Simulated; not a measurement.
**Li: response to strain**

Li is deformed so: equal xx and yy strain of -1 %. What stress and forces result, by LAPW, PAW and all-electron datasets made for the crystal?

Computed with an electronic-structure code (DFT PBE, scalar-relativistic, unless a step's input says otherwise).

**1. The system as given**

The structure is hexagonal, space group P6_3/mmc (No. 194). Conventional cell: a = 3.111 Å, b = 3.111 Å, c = 5.093 Å, α = 90.00°, β = 90.00°, γ = 120.00°. Li (site symmetry -6m2) is surrounded by 12 Li at 3.11 to 3.12 Å.

As a file:

```
Li
1.0
     3.11100    0.00000    0.00000
    -1.55550    2.69421    0.00000
     0.00000    0.00000    5.09300
Li
2
Cartesian
  0.0000 1.7961 1.2732
  1.5555 0.8981 3.8197
```

Atoms are numbered in the order of the input: Li1, Li2.

**2. The deformed structure**

Space group P6_3/mmc before, P6_3/mmc after.

**3. All-electron LAPW**

File input.yaml:

```yaml
crystal:
  lattice:
    - [3.0798921301, 0.0, 0.0]
    - [-1.539946065, 2.6672648256, 0.0]
    - [0.0, 0.0, 5.093]
  atoms:
    - { symbol: Li, position: [0.3333333333, 0.6666666667, 0.25] }
    - { symbol: Li, position: [0.6666666667, 0.3333333333, 0.75] }
kpoints:
  mp_grid: { grid: [15, 15, 8] }
  band_path:
    path:
      - [0.0, 0.0, 0.0]
      - [0.5, 0.0, 0.0]
      - [0.3333333333, 0.3333333333, 0.0]
      - [0.0, 0.0, 0.0]
      - [0.0, 0.0, 0.5]
      - [0.5, 0.0, 0.5]
      - [0.3333333333, 0.3333333333, 0.5]
      - [0.0, 0.0, 0.5]
      - [0.5, 0.0, 0.5]
    npoints: 5
scf:
  occupations: { method: fermi_dirac, width: 0.08 }
hamiltonian:
  xc: pbe
  pseudopotentials: { kind: all_electron, lapw: { basis_error: 0.0005 } }
output:
  forces: true
  stress: true
  eigenvalues: true
```

Command:

```bash
dft run input.yaml --threads 1 --pin off --max-ram 3072MiB --backend cpu --events-out ev --progress --plain --runs-dir out
```

What it wrote, cut to the lines that bear on the results:

```text
LAPW: plane waves up to 4.400 Å⁻¹, error target 5.0e-4 eV per atom; small_component_spin mean_spin; Li in spheres of 1.540 Å, 3 of its electrons in bands, Dirac shells []
[...]
Pseudopotentials: kind: all_electron
Pseudopotential: Li, LAPW, valence charge 3, Koelling and Harmon's equation, gaussian nucleus
Functional definition: PBE
[...]
Crystal: 2 atoms, lattice volume = 41.838 Å³
Basis set: ecut = 73.7551357777561 eV, 67 PW (Γ), exchange–correlation at level 2
Bands: 7, of which v1, the nominal top of the filled ones, is band 3 counted from 1 (2 counted from 0)
Symmetry: 24 space group operations
Space group: P63/mmc (ITA 194), of the structure as read, at distance tolerance 3.5e-5 Å
k-points: 135 of 1800
[...]
SCF iter   1: F=—  HF=-409.383143 eV  |F-HF|=—  |Δ(HF+E_count)|=         —  Δρ=1.72e-3  dr2=1.38e-3  ethr=2.34e-5  ⟨swp⟩=4.4  Hψ=8545  notcnv=0
[...]
SCF iter   4: F=-409.381466 eV  HF=-409.381466 eV  |F-HF|=2.46e-8  |Δ(HF+E_count)|=   6.04e-6  Δρ=7.31e-6  dr2=3.12e-8  ethr=2.70e-7  ⟨swp⟩=2.0  Hψ=3247  notcnv=0
[...]
NSCF: frozen V_eff on 41 k-points
SCF converged after 4 iterations
Free energy (F): -409.381466 eV
[...]
E sigma→0 (E₀):  -409.370822 eV
Entropy (-TS):   -0.021288 eV (-10.644 meV/atom)
Fermi energy:    0.811643 eV
[...]
--- Forces (eV/Å), atoms counted from 1 ---
  atom   1  Li     0.00000000    -0.00000000     0.00000000
  atom   2  Li     0.00000000     0.00000000     0.00000000
[...]
--- Stress (GPa, compression-positive) ---
       -0.357402      -0.000000       0.000000
       -0.000000      -0.357402       0.000000
        0.000000       0.000000      -0.570624
  P = ⅓ Tr σ = -0.4285 GPa (-4.285 kbar)
--- Band table (eV; the first three rows and the last of 135) ---
  k-point 0: bands = ["-45.7547", "-45.7395", "-2.7183", "0.7446", "3.5190", "13.1400", "13.1400"]
[...]
```

Run time: 1.7 s. Hardware: 1 thread of Intel Xeon 6975P-C (Granite Rapids), shared host; peak memory 0.25 GiB.

This run gives: pressure -0.43 GPa; no gap.

**4. PAW on the default files**

File input.yaml:

```yaml
crystal:
  lattice:
    - [3.0798921301, 0.0, 0.0]
    - [-1.539946065, 2.6672648256, 0.0]
    - [0.0, 0.0, 5.093]
  atoms:
    - { symbol: Li, position: [0.3333333333, 0.6666666667, 0.25] }
    - { symbol: Li, position: [0.6666666667, 0.3333333333, 0.75] }
kpoints:
  mp_grid: { grid: [15, 15, 8] }
scf:
  occupations: { method: fermi_dirac, width: 0.08 }
hamiltonian:
  xc: pbe
  pseudopotentials: { kind: paw }
output:
  forces: true
  stress: true
  eigenvalues: true
  efg: { contact_densities: true }
```

Command:

```bash
dft run input.yaml --threads 1 --pin off --max-ram 3072MiB --backend cpu --events-out ev --progress --plain --runs-dir out
```

What it wrote, cut to the lines that bear on the results:

```text
[...]
Pseudopotentials: kind: paw
Pseudopotential: Li, paw, valence charge 3, recommended cutoff 420 eV (normal)
[... 1 set-up line as earlier in the session ...]
[...]
Crystal: 2 atoms, lattice volume = 41.838 Å³
Basis set: ecut = 420 eV, 809 PW (Γ), exchange–correlation on 48×48×72 points (8 copies of the dense FFT grid, shifted against one another)
Bands: 7, of which v1, the nominal top of the filled ones, is band 3 counted from 1 (2 counted from 0)
[... 2 set-up lines as earlier in the session ...]
k-points: 135 of 1800
[...]
SCF iter   1: F=—  HF=-409.383634 eV  |F-HF|=—  |Δ(HF+E_count)|=         —  Δρ=1.60e-4  dr2=9.70e-6  ethr=1.77e-3  ⟨swp⟩=4.0  Hψ=6443  notcnv=0
[...]
Entropy (-TS):   -0.021284 eV (-10.642 meV/atom)
Fermi energy:    0.923217 eV
[...]
--- Forces (eV/Å), atoms counted from 1 ---
  atom   1  Li    -0.00000000    -0.00000000     0.00000000
  atom   2  Li    -0.00000000     0.00000000     0.00000000
[...]
--- Stress (GPa, compression-positive) ---
       -0.363450      -0.000000       0.000000
       -0.000000      -0.363450       0.000000
        0.000000       0.000000      -0.576961
  P = ⅓ Tr σ = -0.4346 GPa (-4.346 kbar)
--- PAW observables at the nuclei: V_zz in 10²¹ V/m², potentials from the cell's mean, atoms counted from 1 ---
  atom   1  Li V_zz =    -0.005266   η = 0.0000   by run symmetry: allowed
            electrostatic potential = -161.239425 V   contact ρ = 94.735356 e/Å³
  atom   2  Li V_zz =    -0.005266   η = 0.0000   by run symmetry: allowed
            electrostatic potential = -161.239425 V   contact ρ = 94.735356 e/Å³
--- Band table (eV; the first three rows and the last of 135) ---
  k-point 0: bands = ["-45.6454", "-45.6302", "-2.6085", "0.8565", "3.6307", "13.2505", "13.2505"]
[...]
```

Wall time 1.2 s (1 thread of Intel Xeon 6975P-C (Granite Rapids), shared host); peak memory 0.37 GiB.

Read from it: pressure -0.43 GPa; no gap.

**5. All-electron PAW on datasets made for the crystal**

Edit input.yaml of step 4 so:

```diff
@@ -14,3 +14,3 @@
   xc: pbe
-  pseudopotentials: { kind: paw }
+  pseudopotentials: { kind: all_electron, datasets: crystal }
 output:
```

Command:

```bash
dft run input.yaml --threads 1 --pin off --max-ram 3072MiB --backend cpu --events-out ev --progress --plain --runs-dir out
```

What it wrote, cut to the lines that bear on the results:

```text
[...]
[... 1 set-up line as earlier in the session ...]
Pseudopotential: Li, paw, valence charge 1, recommended cutoff 100 eV (normal), Koelling and Harmon's equation, gaussian nucleus
[... 1 set-up line as earlier in the session ...]
[...]
Crystal: 2 atoms, lattice volume = 41.838 Å³
Basis set: ecut = 100 eV, 99 PW (Γ), exchange–correlation on 24×24×36 points (8 copies of the dense FFT grid, shifted against one another)
Bands: 5, of which v1, the nominal top of the filled ones, is band 1 counted from 1 (0 counted from 0)
[... 2 set-up lines as earlier in the session ...]
k-points: 135 of 1800
[...]
SCF iter   1: F=—  HF=-409.363935 eV  |F-HF|=—  |Δ(HF+E_count)|=         —  Δρ=2.54e-3  dr2=3.26e-3  ethr=1.57e-4  ⟨swp⟩=4.4  Hψ=5141  notcnv=0
[...]
Fermi energy:    0.811660 eV
[...]
  The terms above E_closure are by the made datasets' own strengths, without shells solved beside the bands.
--- Forces (eV/Å), atoms counted from 1 ---
  atom   1  Li     0.00000000    -0.00000000     0.00000000
  atom   2  Li    -0.00000000     0.00000000     0.00000000
[...]
--- Stress (GPa, compression-positive) ---
       -0.358888      -0.000000       0.000000
       -0.000000      -0.358888       0.000000
        0.000000       0.000000      -0.572117
  P = ⅓ Tr σ = -0.4300 GPa (-4.300 kbar)
--- PAW observables at the nuclei: V_zz in 10²¹ V/m², potentials from the cell's mean, atoms counted from 1 ---
  atom   1  Li V_zz =    -0.004641   η = 0.0000   by run symmetry: allowed
            electrostatic potential = -161.242629 V   contact ρ = 94.740243 e/Å³
  atom   2  Li V_zz =    -0.004641   η = 0.0000   by run symmetry: allowed
            electrostatic potential = -161.242629 V   contact ρ = 94.740243 e/Å³
--- Band table (eV; the first three rows and the last of 135) ---
  k-point 0: bands = ["-2.7182", "0.7447", "3.5190"]
[...]
```

Wall time 1.4 s (1 thread of Intel Xeon 6975P-C (Granite Rapids), shared host); peak memory 0.31 GiB.

This run gives: pressure -0.43 GPa; no gap.

**6. Side by side**

Stress (GPa, compression positive):

```csv
method,xx,yy,zz,yz,xz,xy
LAPW,-0.36,-0.36,-0.57,0.00,0.00,0.00
PAW,-0.36,-0.36,-0.58,0.00,0.00,0.00
crystal datasets,-0.36,-0.36,-0.57,0.00,0.00,0.00
```

| method | pressure (GPa) | Vzz Li1 (10²¹ V/m²) | SCF cycles, all passes |
| --- | --- | --- | --- |
| LAPW | -0.43 | – | 4 |
| PAW | -0.43 | -0.01 | 6 |
| crystal datasets | -0.43 | 0.00 | 5 |

**7. What came out**

```
                                 quantity                                              value
                                 pressure  LAPW -0.43, PAW -0.43, crystal datasets -0.43 GPa
largest shear or deviatoric stress (LAPW)                                           0.14 GPa
```

**Reading.** The largest part of the stress beyond the pressure is 0.14 GPa in size, in the zz component; the atoms are carried along and not relaxed. No run of the undeformed cell stands beside it, so the pressure holds what the given cell had before the change. PAW: stress within 0.01 GPa of LAPW. Crystal datasets: stress within 0.01 GPa of LAPW.
